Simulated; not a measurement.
# CH₆GaNS: a spread of methods and bases, part 2 of 2

Gaussian basis; the settings change from run to run. Earlier steps stand in the parts before.

## Step 7: LC-wPBE/x2c-TZVPPall

File in.yaml:

```yaml
crystal:
  periodic: [false, false, false]
  atoms:
    - {symbol: N, position_ang: [-1.761657, 1.015248, -0.438163]}
    - {symbol: Ga, position_ang: [-0.096496, 0.743727, 0.227798]}
    - {symbol: C, position_ang: [0.518010, -1.104196, 0.525078]}
    - {symbol: S, position_ang: [1.810606, -1.357320, -0.733878]}
    - {symbol: H, position_ang: [-2.409800, 0.278341, -0.657423]}
    - {symbol: H, position_ang: [-2.101520, 1.912231, -0.739995]}
    - {symbol: H, position_ang: [0.831860, 1.981740, 0.447745]}
    - {symbol: H, position_ang: [-0.268071, -1.817665, 0.272146]}
    - {symbol: H, position_ang: [0.895169, -1.350079, 1.516980]}
    - {symbol: H, position_ang: [2.581899, -0.302017, -0.420288]}
basis:
  gaussian: {orbitals: x2c-TZVPPall}
hamiltonian: {xc: {name: LC-wPBE}}
output: {forces: true}
```

Command:

```
> dft run in.yaml --threads 4 --pin off --events-out ev --progress --plain --max-ram 10444MiB
```

The log of the run (excerpt; [...] marks lines left out):

```text
Functional definition: LC-wPBE
  name "LC-wPBE"
  cite "Vydrov & Scuseria, J. Chem. Phys. 125, 234109 (2006) doi:10.1063/1.2409292"
  cite "Heyd & Scuseria, J. Chem. Phys. 120, 7274 (2004) doi:10.1063/1.1668634"
  cite "Ernzerhof & Perdew, J. Chem. Phys. 109, 3313 (1998) doi:10.1063/1.476928"
  cite "Perdew, Burke & Ernzerhof, Phys. Rev. Lett. 77, 3865 (1996) doi:10.1103/PhysRevLett.77.3865"
  parent pbe
[...]
1343 factors; their error is unknown
406 factors; integrals over basis functions are off by at most 2.2e-5 eV
[...]
mean field -66377.97077584 eV, -2439.3454334076 hartree, gradient 1.8e-5 eV, S^2 0.000000; 0 other end points of the search recorded, 0 dependent functions left out
[...]
reference -66377.97077585 eV, -2439.3454334078 hartree; 33, 33 occupied and 203, 203 virtual orbitals, 1343 factors
Total energy: -66377.97077585 eV, -2439.3454334078 hartree
Relativity: scalar
Atom 0 at    -1.761657     1.015248    -0.438163 Å, force     0.304293    -0.041288     0.113476 eV/Å
Atom 1 at    -0.096496     0.743727     0.227798 Å, force    -0.070730    -0.036569    -0.039437 eV/Å
Atom 2 at     0.518010    -1.104196     0.525078 Å, force     0.018443     0.272837    -0.222611 eV/Å
Atom 3 at     1.810606    -1.357320    -0.733878 Å, force    -0.040239     0.164482     0.223240 eV/Å
Atom 4 at    -2.409800     0.278341    -0.657423 Å, force     0.064381     0.032396     0.026079 eV/Å
Atom 5 at    -2.101520     1.912231    -0.739995 Å, force     0.043279    -0.051710     0.035687 eV/Å
Atom 6 at     0.831860     1.981740     0.447745 Å, force    -0.229674    -0.308431    -0.046686 eV/Å
Atom 7 at    -0.268071    -1.817665     0.272146 Å, force     0.049945     0.070834     0.031549 eV/Å
Atom 8 at     0.895169    -1.350079     1.516980 Å, force    -0.030603     0.051033    -0.077743 eV/Å
Atom 9 at     2.581899    -0.302017    -0.420288 Å, force    -0.109095    -0.153585    -0.043554 eV/Å
Dipole moment:    -0.254917     0.098977     0.158017 e Å
```

Wall time 3.5 s (4 threads of Arm Neoverse V2, shared host).

Largest force 0.387 eV/Å, dipole 1.52 D.

## Step 8: B2GP-PLYP/aug-pcseg-2

Options: charge +1, multiplicity 2, atoms shaken by 0.15 Å, a point charge of 0.50 e beside it, high accuracy.

File in.yaml:

```yaml
crystal:
  periodic: [false, false, false]
  atoms:
    - {symbol: N, position_ang: [-1.769333, 1.197098, -0.684778]}
    - {symbol: Ga, position_ang: [-0.249548, 0.697462, 0.276944]}
    - {symbol: C, position_ang: [0.336568, -1.172055, 0.617170]}
    - {symbol: S, position_ang: [1.900341, -1.300482, -0.755289]}
    - {symbol: H, position_ang: [-2.447447, 0.253831, -0.873748]}
    - {symbol: H, position_ang: [-2.029557, 1.801760, -1.007330]}
    - {symbol: H, position_ang: [0.584582, 1.912996, 0.409595]}
    - {symbol: H, position_ang: [-0.390819, -1.809631, 0.281603]}
    - {symbol: H, position_ang: [1.198666, -1.275301, 1.560509]}
    - {symbol: H, position_ang: [2.757532, -0.250512, -0.407777]}
basis:
  gaussian: {orbitals: aug-pcseg-2, point_charges: [{charge: 0.50, position_ang: [7.179, -0.174, -0.803]}]}
total_charge: 1
magnetization: {spin_polarized: true, initial_magnetization: 1}
hamiltonian: {xc: {name: B2GP-PLYP}}
accuracy: high
```

Same command.

The log of the run (excerpt; [...] marks lines left out):

```text
Functional definition: B2GP-PLYP
  name "B2GP-PLYP"
  cite "Karton, Tarnopolsky, Lamère, Schatz & Martin, J. Phys. Chem. A 112, 12868 (2008) doi:10.1021/jp801805p"
  cite "Becke, Phys. Rev. A 38, 3098 (1988) doi:10.1103/PhysRevA.38.3098"
  cite "Lee, Yang & Parr, Phys. Rev. B 37, 785 (1988) doi:10.1103/PhysRevB.37.785"
[...]
5093 factors; integrals over basis functions are off by at most 4.1e-9 eV
[...]
mean field -65795.48715975 eV, -2417.9395553380 hartree, gradient 2.7e-8 eV, S^2 0.757815; 6 other end points of the search recorded, 0 dependent functions left out
16 core orbitals not correlated: weight in the atoms' cores, before any rotation towards them, 1.000 or more for the frozen orbitals, at most 0.000 for the correlated occupied ones
reference -65795.48718596 eV, -2417.9395563010 hartree; 17, 16 occupied and 306, 307 virtual orbitals, 5093 factors
second order -21.75167546 eV of doubles, -0.00000000 eV of singles
Total energy: -65803.31778912 eV, -2418.2273256596 hartree
```

Wall time 2.2 min (4 threads of Arm Neoverse V2, shared host); peak memory 4.5 GiB.

⟨S²⟩ 0.758.

## Step 9: B2GP-PLYP/def2-SVPD

This run has a grid of angular degree 47, high accuracy, the search for lower states set to off.

File in.yaml:

```yaml
crystal:
  periodic: [false, false, false]
  atoms:
    - {symbol: N, position_ang: [-1.761657, 1.015248, -0.438163]}
    - {symbol: Ga, position_ang: [-0.096496, 0.743727, 0.227798]}
    - {symbol: C, position_ang: [0.518010, -1.104196, 0.525078]}
    - {symbol: S, position_ang: [1.810606, -1.357320, -0.733878]}
    - {symbol: H, position_ang: [-2.409800, 0.278341, -0.657423]}
    - {symbol: H, position_ang: [-2.101520, 1.912231, -0.739995]}
    - {symbol: H, position_ang: [0.831860, 1.981740, 0.447745]}
    - {symbol: H, position_ang: [-0.268071, -1.817665, 0.272146]}
    - {symbol: H, position_ang: [0.895169, -1.350079, 1.516980]}
    - {symbol: H, position_ang: [2.581899, -0.302017, -0.420288]}
basis:
  gaussian: {orbitals: def2-SVPD, final_grid: {core_spheres: 20, valence_spheres: 16, degree: 47}}
hamiltonian: {xc: {name: B2GP-PLYP}}
accuracy: high
scf: {lower_state_search: off}
output: {forces: true}
```

Same command.

The log of the run (excerpt; [...] marks lines left out):

```text
Functional definition: B2GP-PLYP
  name "B2GP-PLYP"
  cite "Karton, Tarnopolsky, Lamère, Schatz & Martin, J. Phys. Chem. A 112, 12868 (2008) doi:10.1021/jp801805p"
  cite "Becke, Phys. Rev. A 38, 3098 (1988) doi:10.1103/PhysRevA.38.3098"
  cite "Lee, Yang & Parr, Phys. Rev. B 37, 785 (1988) doi:10.1103/PhysRevB.37.785"
[...]
3081 factors; integrals over basis functions are off by at most 4.3e-9 eV
[...]
mean field -65796.74921475 eV, -2417.9859350038 hartree, gradient 7.6e-8 eV, S^2 0.000000; 0 other end points of the search recorded, 0 dependent functions left out
16 core orbitals not correlated: weight in the atoms' cores, before any rotation towards them, 1.000 or more for the frozen orbitals, at most 0.000 for the correlated occupied ones
reference -65796.74923631 eV, -2417.9859357959 hartree; 17, 17 occupied and 120, 120 virtual orbitals, 3081 factors
[...]
Atom 1 at    -0.096496     0.743727     0.227798 Å, force     0.154160     0.136047     0.135768 eV/Å
Atom 2 at     0.518010    -1.104196     0.525078 Å, force    -0.180599     0.184048     0.094068 eV/Å
Atom 3 at     1.810606    -1.357320    -0.733878 Å, force     0.296018    -0.166844    -0.285474 eV/Å
Atom 4 at    -2.409800     0.278341    -0.657423 Å, force    -0.166748    -0.135508    -0.039161 eV/Å
Atom 5 at    -2.101520     1.912231    -0.739995 Å, force    -0.113816     0.176241    -0.051004 eV/Å
Atom 6 at     0.831860     1.981740     0.447745 Å, force    -0.047981    -0.060957    -0.011226 eV/Å
Atom 7 at    -0.268071    -1.817665     0.272146 Å, force    -0.141184    -0.123372    -0.024406 eV/Å
Atom 8 at     0.895169    -1.350079     1.516980 Å, force     0.062054    -0.056785     0.186460 eV/Å
Atom 9 at     2.581899    -0.302017    -0.420288 Å, force     0.065953     0.044781    -0.000340 eV/Å
Dipole moment:    -0.259329     0.086302     0.163007 e Å
Checks for a lower state left out: starts, cluster_reference, orbital_swaps, neighbouring_geometries, increment
```

It took 23 s on 4 threads of Arm Neoverse V2, shared host; peak memory 0.82 GiB.

Largest force 0.444 eV/Å, dipole 1.53 D.

## Step 10: B97/aug-cc-pVDZ

Options: the search for lower states set to full.

Changes to in.yaml since step 9:

```diff
@@ -14,6 +14,5 @@
 basis:
-  gaussian: {orbitals: def2-SVPD, final_grid: {core_spheres: 20, valence_spheres: 16, degree: 47}}
-hamiltonian: {xc: {name: B2GP-PLYP}}
-accuracy: high
-scf: {lower_state_search: off}
+  gaussian: {orbitals: aug-cc-pVDZ}
+hamiltonian: {xc: {name: B97}}
+scf: {lower_state_search: full}
 output: {forces: true}
```

The command is unchanged.

The log of the run (excerpt; [...] marks lines left out):

```text
Functional definition: B97
  name "B97"
  cite "Becke, J. Chem. Phys. 107, 8554 (1997) doi:10.1063/1.475007"
[...]
      + integral(e_c_pw_opposite_spin*poly(b97_u_opposite, cos0, cos1, cos2))
1658 factors; integrals over basis functions are off by at most 9.6e-4 eV
[...]
mean field -65833.32289461 eV, -2419.3299929478 hartree, gradient 2.4e-5 eV, S^2 0.000000; 2 other end points of the search recorded, 0 dependent functions left out
[...]
reference -65833.32294328 eV, -2419.3299947364 hartree; 33, 33 occupied and 130, 130 virtual orbitals, 1658 factors
Total energy: -65833.32294328 eV, -2419.3299947364 hartree
Atom 0 at    -1.761657     1.015248    -0.438163 Å, force    -0.162322     0.055645    -0.042019 eV/Å
Atom 1 at    -0.096496     0.743727     0.227798 Å, force     0.310116     0.117881     0.202895 eV/Å
Atom 2 at     0.518010    -1.104196     0.525078 Å, force    -0.318779     0.150430     0.267108 eV/Å
Atom 3 at     1.810606    -1.357320    -0.733878 Å, force     0.331070    -0.449829    -0.579247 eV/Å
Atom 4 at    -2.409800     0.278341    -0.657423 Å, force    -0.205149    -0.207986    -0.069280 eV/Å
Atom 5 at    -2.101520     1.912231    -0.739995 Å, force    -0.122991     0.255050    -0.089831 eV/Å
Atom 6 at     0.831860     1.981740     0.447745 Å, force     0.027663     0.061862     0.003542 eV/Å
Atom 7 at    -0.268071    -1.817665     0.272146 Å, force    -0.223928    -0.204471    -0.055660 eV/Å
Atom 8 at     0.895169    -1.350079     1.516980 Å, force     0.104208    -0.072066     0.294082 eV/Å
Atom 9 at     2.581899    -0.302017    -0.420288 Å, force     0.260111     0.293485     0.068412 eV/Å
Dipole moment:    -0.257619     0.078303     0.160794 e Å
```

It took 9.5 s on 4 threads of Arm Neoverse V2, shared host; peak memory 0.61 GiB.

Largest force 0.805 eV/Å, dipole 1.51 D.

## Step 11: The runs in one table

```
                level  charge  multiplicity              geometry  functions  energy (eV)     time
      revPBE0/cc-pVTZ       0             3                shaken        221   -65830.162     22 s
       PBE/def2-TZVPD       0             1               relaxed        228   -65824.266    3.4 s
   wB97M-V/cc-pVTZ-DK       0             1               relaxed        221   -66381.686     11 s
      PBE-QIDH/STO-3G       0             1               relaxed         43   -65045.333    1.7 s
     PBEsol/def2-SVPD       1             2               relaxed        153   -66172.347    4.8 s
 LC-wPBE/x2c-TZVPPall       0             1               relaxed        236   -66377.971    3.5 s
B2GP-PLYP/aug-pcseg-2       1             2  shaken, point charge        339   -65803.318  2.2 min
  B2GP-PLYP/def2-SVPD       0             1               relaxed        153   -65804.761     23 s
      B97/aug-cc-pVDZ       0             1               relaxed        163   -65833.323    9.5 s
```

## Step 12: Summary of results

The summary covers parts 1 to 2.

| quantity | value |
| --- | --- |
| runs | 9 |
| quickest | PBE-QIDH/STO-3G, 1.7 s |
| slowest | B2GP-PLYP/aug-pcseg-2, 2.2 min |
| spread of total energies, same state and geometry | 1336.4 eV |
| dipole, same state and geometry | 1.51 to 1.64 D |

B2GP-PLYP/aug-pcseg-2 took 79 times as long as PBE-QIDH/STO-3G. The jobs differ in tasks and options as well as level. Total energies at one charge and spin differ by 1336 eV between levels, so only differences within one level mean anything. Some of these runs are scalar-relativistic and others not, which shifts the totals of all-electron atoms past neon by several eV an atom and more; core potentials, where a basis has them, take the core out of the total altogether. At the PBE0-D4/def2-TZVP geometry and in the same state, the sound runs without point charges leave forces up to 8.28 eV/Å (PBE-QIDH/STO-3G). At that geometry and state the dipole changes by 9 % between the lowest and highest value.
